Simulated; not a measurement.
# C₃H₁₂FHfN₃: one molecule under many settings, part 2 of 2

Gaussian basis; the settings change from run to run.

### 8 MP2/def2-SVPD

Set apart from the defaults: charge +1, multiplicity 2, a point charge of -1.00 e beside it.

File in.yaml:

```yaml
crystal:
  periodic: [false, false, false]
  atoms:
    - {symbol: C, position_ang: [2.097054, -0.412179, -2.249078]}
    - {symbol: N, position_ang: [1.712460, -0.288203, -0.857548]}
    - {symbol: Hf, position_ang: [-0.195974, -0.224073, -0.150423]}
    - {symbol: F, position_ang: [-1.332197, -1.526099, -1.029699]}
    - {symbol: N, position_ang: [-0.872671, 1.676454, -0.426736]}
    - {symbol: C, position_ang: [-2.254729, 2.105037, -0.351429]}
    - {symbol: N, position_ang: [-0.100757, -0.540714, 1.858754]}
    - {symbol: C, position_ang: [0.038660, -1.828977, 2.507244]}
    - {symbol: H, position_ang: [2.721238, 0.424501, -2.587337]}
    - {symbol: H, position_ang: [1.208269, -0.419534, -2.889326]}
    - {symbol: H, position_ang: [2.641174, -1.341752, -2.457383]}
    - {symbol: H, position_ang: [2.518106, -0.301979, -0.247468]}
    - {symbol: H, position_ang: [-0.263994, 2.434468, -0.703075]}
    - {symbol: H, position_ang: [-2.631938, 2.489764, -1.307032]}
    - {symbol: H, position_ang: [-2.898699, 1.262555, -0.076955]}
    - {symbol: H, position_ang: [-2.411945, 2.881461, 0.407866]}
    - {symbol: H, position_ang: [-0.213095, 0.203701, 2.532999]}
    - {symbol: H, position_ang: [-0.826801, -2.085595, 3.130626]}
    - {symbol: H, position_ang: [0.934749, -1.886093, 3.137993]}
    - {symbol: H, position_ang: [0.131080, -2.622725, 1.757997]}
basis:
  gaussian: {orbitals: def2-SVPD, point_charges: [{charge: -1.00, position_ang: [5.266, 0.643, 0.490]}]}
total_charge: 1
magnetization: {spin_polarized: true, initial_magnetization: 1}
hamiltonian: {xc: {name: HF}}
correlation: {method: mp2}
output: {forces: true}
```

The run is started by

```
$ dft run in.yaml --threads 4 --pin off --events-out ev --progress --plain --max-ram 46080MiB --backend cuda --devices 0, --max-vram 37GiB
```

Output, cut to the lines that bear on the results:

```text
Functional definition: HF
  name "HF"
  cite "Fock, Z. Phys. 61, 126 (1930) doi:10.1007/BF01340294"
  parent pbe
[...]
2680 factors; integrals over basis functions are off by at most 1.0e-3 eV
[...]
mean field -11717.61838323 eV, -430.6145330969 hartree, gradient 2.2e-6 eV, S^2 0.761471; 4 other end points of the search recorded, 0 dependent functions left out
7 core orbitals not correlated: weight in the atoms' cores, before any rotation towards them, 1.000 or more for the frozen orbitals, at most 0.000 for the correlated occupied ones
reference -11717.61838323 eV, -430.6145330969 hartree; 29, 28 occupied and 238, 239 virtual orbitals, 2680 factors
second order -38.20905057 eV of doubles, -0.00000000 eV of singles
[...]
Total energy: -11755.82743381 eV, -432.0186898065 hartree
Atom 0 at     2.097054    -0.412179    -2.249078 Å, force    -0.883407     0.121182    -0.216313 eV/Å
[...]
Atom 10 at     2.641174    -1.341752    -2.457383 Å, force     0.355542    -0.128594     0.395390 eV/Å
Atom 11 at     2.518106    -0.301979    -0.247468 Å, force     1.314296     0.262648     0.612765 eV/Å
Atom 12 at    -0.263994     2.434468    -0.703075 Å, force     0.416678     0.390362     0.023535 eV/Å
Atom 13 at    -2.631938     2.489764    -1.307032 Å, force     0.025963     0.032090    -0.145461 eV/Å
Atom 14 at    -2.898699     1.262555    -0.076955 Å, force    -0.091886    -0.176258     0.050441 eV/Å
Atom 15 at    -2.411945     2.881461     0.407866 Å, force     0.087641     0.074707     0.105920 eV/Å
Atom 16 at    -0.213095     0.203701     2.532999 Å, force     0.006245     0.404401     0.229525 eV/Å
Atom 17 at    -0.826801    -2.085595     3.130626 Å, force    -0.148896     0.045085     0.039081 eV/Å
Atom 18 at     0.934749    -1.886093     3.137993 Å, force     0.121220     0.097897     0.022283 eV/Å
Atom 19 at     0.131080    -2.622725     1.757997 Å, force     0.015591    -0.174290    -0.169408 eV/Å
Dipole moment:     1.855933     0.347916    -0.310948 e Å
```

Run time: 11 s. Hardware: 1 × H100 (card shared with other runs) with 4 threads of AMD EPYC 7R13, shared host; peak host memory 1.6 GiB.

Largest force 4.456 eV/Å, ⟨S²⟩ 0.761.

### 9 PBE0-DH/def2-mTZVPP

Changes to in.yaml since step 8:

```diff
@@ -24,7 +24,3 @@
 basis:
-  gaussian: {orbitals: def2-SVPD, point_charges: [{charge: -1.00, position_ang: [5.266, 0.643, 0.490]}]}
-total_charge: 1
-magnetization: {spin_polarized: true, initial_magnetization: 1}
-hamiltonian: {xc: {name: HF}}
-correlation: {method: mp2}
-output: {forces: true}
+  gaussian: {orbitals: def2-mTZVPP}
+hamiltonian: {xc: {name: PBE0-DH}}
```

The run is started by

```
$ dft run in.yaml --threads 4 --pin off --events-out ev --progress --plain --max-ram 46080MiB --backend cpu
```

Output, cut to the lines that bear on the results:

```text
Functional definition: PBE0-DH
  name "PBE0-DH"
  cite "Brémond & Adamo, J. Chem. Phys. 135, 024106 (2011) doi:10.1063/1.3604569"
  cite "Perdew, Burke & Ernzerhof, Phys. Rev. Lett. 77, 3865 (1996) doi:10.1103/PhysRevLett.77.3865"
[...]
2367 factors; integrals over basis functions are off by at most 1.1e-3 eV
[...]
mean field -11788.54427273 eV, -433.2210114604 hartree, gradient 9.7e-6 eV, S^2 0.000000; 0 other end points of the search recorded, 0 dependent functions left out
7 core orbitals not correlated: weight in the atoms' cores, before any rotation towards them, 1.000 or more for the frozen orbitals, at most 0.000 for the correlated occupied ones
reference -11788.54429803 eV, -433.2210123903 hartree; 29, 29 occupied and 213, 213 virtual orbitals, 2367 factors
second order -50.66767311 eV of doubles, -0.00000000 eV of singles
Total energy: -11794.87775717 eV, -433.4537627207 hartree
```

Wall time 10 s (4 threads of AMD EPYC 7R13, shared host); peak memory 0.94 GiB.

### 10 revPBE/x2c-TZVPPall

Set apart from the defaults: D4 dispersion.

Changes to in.yaml since step 9:

```diff
@@ -24,3 +24,4 @@
 basis:
-  gaussian: {orbitals: def2-mTZVPP}
-hamiltonian: {xc: {name: PBE0-DH}}
+  gaussian: {orbitals: x2c-TZVPPall}
+hamiltonian: {xc: {name: revPBE}, dispersion: d4}
+output: {forces: true}
```

The run is started by

```
$ dft run in.yaml --threads 4 --pin off --events-out ev --progress --plain --max-ram 46080MiB --backend cuda --devices 0, --max-vram 37GiB
```

Output, cut to the lines that bear on the results:

```text
Functional definition: revPBE
  name "revPBE"
  cite "Zhang & Yang, Phys. Rev. Lett. 80, 890 (1998) doi:10.1103/PhysRevLett.80.890"
  cite "Perdew, Burke & Ernzerhof, Phys. Rev. Lett. 77, 3865 (1996) doi:10.1103/PhysRevLett.77.3865"
[...]
2664 factors; their error is unknown
[...]
mean field -420874.57730854 eV, -15466.8554370540 hartree, gradient 3.3e-5 eV, S^2 0.000000; 0 other end points of the search recorded, 0 dependent functions left out
[...]
reference -420874.57742022 eV, -15466.8554411583 hartree; 66, 66 occupied and 416, 416 virtual orbitals, 2664 factors
Total energy: -420875.74810590 eV, -15466.8984630636 hartree
Relativity: scalar
Atom 0 at     2.097054    -0.412179    -2.249078 Å, force     0.040006    -0.027155    -0.206652 eV/Å
Atom 1 at     1.712460    -0.288203    -0.857548 Å, force    -0.470274     0.068239     0.309986 eV/Å
[...]
Atom 10 at     2.641174    -1.341752    -2.457383 Å, force     0.135550    -0.212647    -0.065526 eV/Å
Atom 11 at     2.518106    -0.301979    -0.247468 Å, force     0.271803    -0.006707     0.218331 eV/Å
Atom 12 at    -0.263994     2.434468    -0.703075 Å, force     0.218116     0.255706    -0.097646 eV/Å
Atom 13 at    -2.631938     2.489764    -1.307032 Å, force    -0.104013     0.099531    -0.218215 eV/Å
Atom 14 at    -2.898699     1.262555    -0.076955 Å, force    -0.140270    -0.171679     0.061936 eV/Å
Atom 15 at    -2.411945     2.881461     0.407866 Å, force    -0.052216     0.185580     0.171658 eV/Å
Atom 16 at    -0.213095     0.203701     2.532999 Å, force    -0.041968     0.264160     0.225745 eV/Å
Atom 17 at    -0.826801    -2.085595     3.130626 Å, force    -0.195198    -0.074252     0.157026 eV/Å
Atom 18 at     0.934749    -1.886093     3.137993 Å, force     0.204350    -0.026918     0.155248 eV/Å
Atom 19 at     0.131080    -2.622725     1.757997 Å, force     0.024819    -0.169930    -0.151318 eV/Å
Dipole moment:     0.275625     0.315277     0.213222 e Å
```

Run time: 7.5 s. Hardware: 1 × H100 (card shared with other runs) with 4 threads of AMD EPYC 7R13, shared host; peak host memory 1.2 GiB.

Largest force 0.568 eV/Å, dipole 2.26 D.

### 11 The runs in one table

```tsv
level	charge	multiplicity	geometry	functions	energy (eV)	time
RPA/def2-TZVPD	0	1	relaxed	413	-11787.042	6.5 s
rPW86-PBE/def2-TZVPD	0	1	scaled	413	-11822.213	12 s
r2SCAN0/def2-TZVPD	1	2	shaken	413	-11793.633	17 s
rPW86-PBE/def2-mTZVPP	0	1	shaken	249	-11816.880	7.5 s
PBE/def2-mTZVPP	0	3	relaxed	249	-11792.718	2.3 min
rPW86-PBE/def2-mTZVP	0	1	shaken	205	-11819.526	5.5 s
MP2/def2-SVPD	1	2	relaxed, point charge	274	-11755.827	11 s
PBE0-DH/def2-mTZVPP	0	1	relaxed	249	-11794.878	10 s
revPBE/x2c-TZVPPall	0	1	relaxed	482	-420875.748	7.5 s
```

### 12 What came out

What follows sums up all 2 parts.

```
                                         quantity                        value
                                             runs                            9
                                         quickest  rPW86-PBE/def2-mTZVP, 5.5 s
                                          slowest     PBE/def2-mTZVPP, 2.3 min
spread of total energies, same state and geometry                  409088.7 eV
```

In words: Run time spans a factor of 25, from rPW86-PBE/def2-mTZVP to PBE/def2-mTZVPP. The jobs differ in tasks and options as well as level. The totals spread over 409089 eV; they can't be compared across methods or bases. Some of these runs are scalar-relativistic and others not, which shifts the totals of all-electron atoms past neon by several eV an atom and more; core potentials, where a basis has them, take the core out of the total altogether. At the PBE0-D4/def2-TZVP geometry and in the same state, the sound runs without point charges leave forces up to 0.57 eV/Å (revPBE/x2c-TZVPPall), against 7.2 eV/Å where the atoms were moved.
